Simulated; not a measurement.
# AuBrH2O: one molecule under many settings

How do the results and run time of AuBrH2O respond when the settings are drawn wide?

Method: the settings change from run to run; program: unnamed code, Gaussian basis.

1 further run of the same task is left out (for a known fault of the program).

## (1) The geometry

The geometry comes from an earlier relaxation with PBE0-D4 in a triple-zeta def2 set; it is a stationary point. Au takes a core potential in def2 sets; no spin-orbit term is included.

5 atoms, charge 0, spin multiplicity 1.

Atoms are counted from 1 here; the program's logs count them from 0.

Bond lengths: O1–Au2 2.165 Å, O1–H4 0.963 Å, O1–H5 0.963 Å, Au2–Br3 2.341 Å. Angles: Au2–O1–H4 111.7°, Au2–O1–H5 111.7°, H4–O1–H5 107.0°, O1–Au2–Br3 179.8°.

Coordinates:

| atom | x (Å) | y (Å) | z (Å) |
| --- | --- | --- | --- |
| O1 | -0.7675 | 0.8236 | -0.4303 |
| Au2 | 0.7564 | -0.4104 | 0.4885 |
| Br3 | 2.4073 | -1.7382 | 1.4851 |
| H4 | -1.6520 | 0.5632 | -0.1522 |
| H5 | -0.7442 | 0.7619 | -1.3911 |

## (2) PBE0-DH/x2c-TZVPPall

Set apart from the defaults: charge -1, multiplicity 2, a point charge of 1.00 e beside it.

The input, in.yaml:

```yaml
crystal:
  periodic: [false, false, false]
  atoms:
    - {symbol: O, position_ang: [-0.767499, 0.823561, -0.430330]}
    - {symbol: Au, position_ang: [0.756443, -0.410401, 0.488493]}
    - {symbol: Br, position_ang: [2.407266, -1.738220, 1.485138]}
    - {symbol: H, position_ang: [-1.651967, 0.563212, -0.152223]}
    - {symbol: H, position_ang: [-0.744233, 0.761857, -1.391088]}
basis:
  gaussian: {orbitals: x2c-TZVPPall, point_charges: [{charge: 1.00, position_ang: [6.667, -0.560, 0.326]}]}
total_charge: -1
magnetization: {spin_polarized: true, initial_magnetization: 1}
hamiltonian: {xc: {name: PBE0-DH}}
output: {forces: true}
```

Run with:

```bash
$ dft run in.yaml --threads 2 --pin off --events-out ev --progress --plain --max-ram 32768MiB --backend cpu
```

The log of the run:

```text
Functional definition: PBE0-DH
  name "PBE0-DH"
  cite "Brémond & Adamo, J. Chem. Phys. 135, 024106 (2011) doi:10.1063/1.3604569"
  cite "Perdew, Burke & Ernzerhof, Phys. Rev. Lett. 77, 3865 (1996) doi:10.1103/PhysRevLett.77.3865"
  parameter a = 1/2
  parameter c = 1/8
  exchange = (1 - a)*pbe_x + a*exact_x
  correlation = (1 - c)*pbe_c + c*(mp2_os + mp2_ss)
1499 factors; integrals over basis functions are off by at most 6.0e-4 eV
mean field evaluation 1: about -590460.1156 eV, gradient 2.0e1 eV
mean field evaluation 2: about -590460.1876 eV, gradient 2.0e1 eV
mean field evaluation 4: about -590461.3340 eV, gradient 3.3e0 eV
mean field evaluation 8: about -590461.3726 eV, gradient 4.4e-1 eV
mean field evaluation 16: about -590461.3761 eV, gradient 5.5e-3 eV
mean field evaluation 32: about -590461.3761 eV, gradient 9.1e-6 eV
mean field -590461.37607347 eV, -21699.0553416045 hartree, gradient 9.1e-6 eV, S^2 0.755833; 4 other end points of the search recorded, 0 dependent functions left out
33 core orbitals not correlated: weight in the atoms' cores, before any rotation towards them, 1.000 or more for the frozen orbitals, at most 0.000 for the correlated occupied ones
reference -590461.37609641 eV, -21699.0553424477 hartree; 30, 29 occupied and 141, 142 virtual orbitals, 1499 factors
second order -43.95600576 eV of doubles, -0.00000000 eV of singles
the calculation of the forces begins
Total energy: -590466.87059713 eV, -21699.2572616249 hartree
Relativity: scalar
Atom 0 at    -0.767499     0.823561    -0.430330 Å, force    -0.424905     1.108616     0.030909 eV/Å
Atom 1 at     0.756443    -0.410401     0.488493 Å, force    -0.175624     0.211177    -0.391943 eV/Å
Atom 2 at     2.407266    -1.738220     1.485138 Å, force     1.653009    -0.892941     0.727371 eV/Å
Atom 3 at    -1.651967     0.563212    -0.152223 Å, force    -0.440692    -0.183771     0.031568 eV/Å
Atom 4 at    -0.744233     0.761857    -1.391088 Å, force    -0.020183    -0.144952    -0.503089 eV/Å
Dipole moment:    -0.825228     0.236361    -0.177326 e Å
```

It took 2 min on 2 threads, shared host; peak memory 1.3 GiB.

Largest force 2.015 eV/Å, ⟨S²⟩ 0.756.

## (3) PBE0-DH/ANO-RCC-VTZP

This run has charge +1, multiplicity 2, the search for lower states set to full.

in.yaml, as its differences from that of step 2:

```diff
@@ -9,6 +9,7 @@
 basis:
-  gaussian: {orbitals: x2c-TZVPPall, point_charges: [{charge: 1.00, position_ang: [6.667, -0.560, 0.326]}]}
-total_charge: -1
+  gaussian: {orbitals: ANO-RCC-VTZP}
+total_charge: 1
 magnetization: {spin_polarized: true, initial_magnetization: 1}
 hamiltonian: {xc: {name: PBE0-DH}}
+scf: {lower_state_search: full}
 output: {forces: true}
```

Launched as before.

The log of the run:

```text
Functional definition: PBE0-DH
  name "PBE0-DH"
  cite "Brémond & Adamo, J. Chem. Phys. 135, 024106 (2011) doi:10.1063/1.3604569"
  cite "Perdew, Burke & Ernzerhof, Phys. Rev. Lett. 77, 3865 (1996) doi:10.1103/PhysRevLett.77.3865"
  parameter a = 1/2
  parameter c = 1/8
  exchange = (1 - a)*pbe_x + a*exact_x
  correlation = (1 - c)*pbe_c + c*(mp2_os + mp2_ss)
1402 factors; integrals over basis functions are off by at most 9.6e-4 eV
mean field evaluation 1: about -590439.9989 eV, gradient 5.4e1 eV
mean field evaluation 2: about -590440.0428 eV, gradient 5.4e1 eV
mean field evaluation 4: about -590448.9846 eV, gradient 1.0e1 eV
mean field evaluation 8: about -590449.3282 eV, gradient 4.9e-1 eV
mean field evaluation 16: about -590449.3317 eV, gradient 3.4e-3 eV
mean field evaluation 32: about -590449.3317 eV, gradient 1.4e-6 eV
mean field evaluation 64: about -590448.9153 eV, gradient 3.4e0 eV
mean field evaluation 96: about -590449.3313 eV, gradient 1.8e-2 eV
mean field evaluation 128: about -590449.3310 eV, gradient 1.2e-2 eV
mean field evaluation 160: about -590449.2982 eV, gradient 3.7e-1 eV
mean field -590449.33171774 eV, -21698.6127196953 hartree, gradient 1.4e-6 eV, S^2 0.756890; 10 other end points of the search recorded, 0 dependent functions left out
33 core orbitals not correlated: weight in the atoms' cores, before any rotation towards them, 1.000 or more for the frozen orbitals, at most 0.000 for the correlated occupied ones
reference -590449.33173859 eV, -21698.6127204617 hartree; 29, 28 occupied and 123, 124 virtual orbitals, 1402 factors
second order -39.66906175 eV of doubles, -0.00000000 eV of singles
the calculation of the forces begins
Total energy: -590454.29037131 eV, -21698.7949468530 hartree
Relativity: scalar
Atom 0 at    -0.767499     0.823561    -0.430330 Å, force     0.530740    -0.800526     0.260787 eV/Å
Atom 1 at     0.756443    -0.410401     0.488493 Å, force    -0.031837     0.134861    -0.001875 eV/Å
Atom 2 at     2.407266    -1.738220     1.485138 Å, force    -0.461519     0.363005    -0.279902 eV/Å
Atom 3 at    -1.651967     0.563212    -0.152223 Å, force     0.029515     0.161919    -0.055302 eV/Å
Atom 4 at    -0.744233     0.761857    -1.391088 Å, force    -0.066900     0.140740     0.076292 eV/Å
Dipole moment:    -0.636446     0.168672    -0.439305 e Å
```

Run time: 4.4 min. Hardware: 2 threads, shared host; peak memory 1.6 GiB.

Largest force 0.995 eV/Å, ⟨S²⟩ 0.757.

## (4) BCCD(T)/def2-mTZVPP

This run has multiplicity 3, correlated electrons set to outside_noble_gas.

in.yaml, as its differences from that of step 3:

```diff
@@ -9,7 +9,5 @@
 basis:
-  gaussian: {orbitals: ANO-RCC-VTZP}
-total_charge: 1
-magnetization: {spin_polarized: true, initial_magnetization: 1}
-hamiltonian: {xc: {name: PBE0-DH}}
-scf: {lower_state_search: full}
-output: {forces: true}
+  gaussian: {orbitals: def2-mTZVPP}
+magnetization: {spin_polarized: true, initial_magnetization: 2}
+hamiltonian: {xc: {name: HF}}
+correlation: {method: bccd_t, electrons: outside_noble_gas}
```

Run with:

```bash
$ dft run in.yaml --threads 2 --pin off --events-out ev --progress --plain --max-ram 32768MiB --backend cuda --devices 0, --max-vram 18GiB
```

The log of the run:

```text
Functional definition: HF
  name "HF"
  cite "Fock, Z. Phys. 61, 126 (1930) doi:10.1007/BF01340294"
  parent pbe
  exchange = exact_x
  correlation = 0
1063 factors; integrals over basis functions are off by at most 7.9e-4 eV
mean field evaluation 1: about -75731.0348 eV, gradient 2.3e1 eV
mean field evaluation 2: about -75731.1186 eV, gradient 2.3e1 eV
mean field evaluation 4: about -75733.4841 eV, gradient 2.9e0 eV
mean field evaluation 8: about -75733.5762 eV, gradient 3.8e-1 eV
mean field evaluation 16: about -75733.5990 eV, gradient 8.1e-3 eV
mean field evaluation 32: about -75733.4241 eV, gradient 1.4e-1 eV
mean field evaluation 64: about -75733.5928 eV, gradient 2.2e-1 eV
mean field evaluation 96: about -75731.4651 eV, gradient 1.4e1 eV
mean field evaluation 128: about -75733.5986 eV, gradient 1.5e-1 eV
mean field evaluation 160: about -75732.8887 eV, gradient 1.2e0 eV
mean field evaluation 192: about -75726.7700 eV, gradient 1.9e1 eV
mean field evaluation 224: about -75733.5989 eV, gradient 3.7e-2 eV
mean field evaluation 256: about -75732.2880 eV, gradient 2.0e-3 eV
mean field evaluation 288: about -75732.9125 eV, gradient 5.8e-2 eV
mean field evaluation 320: about -75732.1600 eV, gradient 1.0e-1 eV
mean field evaluation 352: about -75732.1566 eV, gradient 7.3e-3 eV
mean field evaluation 384: about -75730.5611 eV, gradient 1.2e1 eV
mean field evaluation 416: about -75730.8557 eV, gradient 9.9e-2 eV
mean field evaluation 448: about -75731.2015 eV, gradient 3.9e-2 eV
mean field evaluation 480: about -75731.0462 eV, gradient 1.3e0 eV
mean field evaluation 512: about -75731.0458 eV, gradient 5.7e-1 eV
mean field evaluation 544: about -75733.2884 eV, gradient 2.3e0 eV
mean field evaluation 576: about -75733.5149 eV, gradient 1.2e-3 eV
mean field evaluation 608: about -75731.8717 eV, gradient 1.2e0 eV
mean field evaluation 640: about -75732.0220 eV, gradient 9.6e-4 eV
mean field evaluation 672: about -75731.9656 eV, gradient 7.2e-1 eV
mean field -75733.90633220 eV, -2783.1697234227 hartree, gradient 3.0e-6 eV, S^2 2.011161; 27 other end points of the search recorded, 0 dependent functions left out
determinant -75733.90633220 eV, -2783.1697234227 hartree, with singles and doubles -75747.06889694 eV, -2783.6534387550 hartree
determinant -75733.59904190 eV, -2783.1584307127 hartree, with singles and doubles -75747.26041338 eV, -2783.6604768546 hartree
determinant -75733.57136308 eV, -2783.1574135348 hartree, with singles and doubles -75747.19376506 eV, -2783.6580275739 hartree
determinant -75733.51485467 eV, -2783.1553368890 hartree, with singles and doubles -75747.26719306 eV, -2783.6607260031 hartree
determinant -75732.91250144 eV, -2783.1332008161 hartree, with singles and doubles -75746.12277109 eV, -2783.6186692714 hartree
determinant -75732.91217021 eV, -2783.1331886435 hartree, with singles and doubles -75746.12277610 eV, -2783.6186694557 hartree
determinant -75732.28797072 eV, -2783.1102497355 hartree, with singles and doubles -75745.47573884 eV, -2783.5948912749 hartree
determinant -75732.16572817 eV, -2783.1057574045 hartree, with singles and doubles -75745.31295143 eV, -2783.5889089480 hartree
determinant -75732.16061447 eV, -2783.1055694798 hartree, with singles and doubles -75745.30912151 eV, -2783.5887682009 hartree
determinant -75732.15657865 eV, -2783.1054211659 hartree, with singles and doubles -75745.36152774 eV, -2783.5906940945 hartree
determinant -75731.99482547 eV, -2783.0994768463 hartree, with singles and doubles -75745.11475521 eV, -2783.5816253713 hartree
determinant -75731.20033238 eV, -2783.0702797636 hartree, with singles and doubles -75744.27645137 eV, -2783.5508182731 hartree
determinant -75731.15054853 eV, -2783.0684502409 hartree, with singles and doubles -75744.22184717 eV, -2783.5488116058 hartree
determinant -75730.97421536 eV, -2783.0619701166 hartree, with singles and doubles -75744.02820827 eV, -2783.5416955078 hartree
determinant -75730.85499991 eV, -2783.0575890294 hartree, with singles and doubles -75744.23168117 eV, -2783.5491729987 hartree
determinant -75733.90633220 eV, -2783.1697234227 hartree, with singles and doubles -75747.07356849 eV, -2783.6536104313 hartree
determinant -75733.59904190 eV, -2783.1584307127 hartree, with singles and doubles -75747.28388905 eV, -2783.6613395695 hartree
determinant -75733.57136308 eV, -2783.1574135348 hartree, with singles and doubles -75747.21161011 eV, -2783.6586833674 hartree
determinant -75733.51485467 eV, -2783.1553368890 hartree, with singles and doubles -75747.28105698 eV, -2783.6612354927 hartree
19 core orbitals not correlated: weight in the atoms' cores, before any rotation towards them, 1.000 or more for the frozen orbitals, at most 0.000 for the correlated occupied ones
reference -75733.59904190 eV, -2783.1584307127 hartree; 14, 12 occupied and 73, 75 virtual orbitals, 1063 factors
second order -12.92466089 eV of doubles, -0.00000000 eV of singles
cycle   1  -13.59116479 eV  change    9.4e-2 eV  update   7.2e-2
cycle   2  -13.63524180 eV  change   -4.4e-2 eV  update   1.9e-2
cycle   3  -13.63223035 eV  change    3.0e-3 eV  update   8.3e-3
cycle   4  -13.62670125 eV  change    5.5e-3 eV  update   5.5e-3
cycle   5  -13.62846332 eV  change   -1.8e-3 eV  update   4.3e-3
cycle   6  -13.62498098 eV  change    3.5e-3 eV  update   2.6e-3
cycle   7  -13.62397013 eV  change    1.0e-3 eV  update   1.2e-3
cycle   8  -13.62340752 eV  change    5.6e-4 eV  update   5.6e-4
cycle   9  -13.62327837 eV  change    1.3e-4 eV  update   3.3e-4
cycle  10  -13.62322359 eV  change    5.5e-5 eV  update   2.8e-4
cycle  11  -13.62324603 eV  change   -2.2e-5 eV  update   2.5e-4
cycle  12  -13.62319323 eV  change    5.3e-5 eV  update   2.3e-4
cycle  13  -13.62325599 eV  change   -6.3e-5 eV  update   2.0e-4
cycle  14  -13.62328626 eV  change   -3.0e-5 eV  update   1.6e-4
cycle  15  -13.62320431 eV  change    8.2e-5 eV  update   1.1e-4
cycle  16  -13.62325771 eV  change   -5.3e-5 eV  update   7.0e-5
cycle  17  -13.62323700 eV  change    2.1e-5 eV  update   4.6e-5
cycle  18  -13.62324418 eV  change   -7.2e-6 eV  update   3.3e-5
cycle  19  -13.62324450 eV  change   -3.1e-7 eV  update   2.4e-5
perturbative correction -0.53584579 eV, -0.0196919697 hartree
Total energy: -75747.75813219 eV, -2783.6787676834 hartree
```

Run time: 22 s. Hardware: 1 × H100 (card shared with other runs) with 2 threads, shared host; peak host memory 1 GiB.

⟨S²⟩ 2.023.

[end of part 1 of 2]

Hardware used for the timed runs behind this: 2 threads (processor not recorded), plus one NVIDIA H100 GPU for one of the runs. Some GPUs were shared, and the program was a development build.
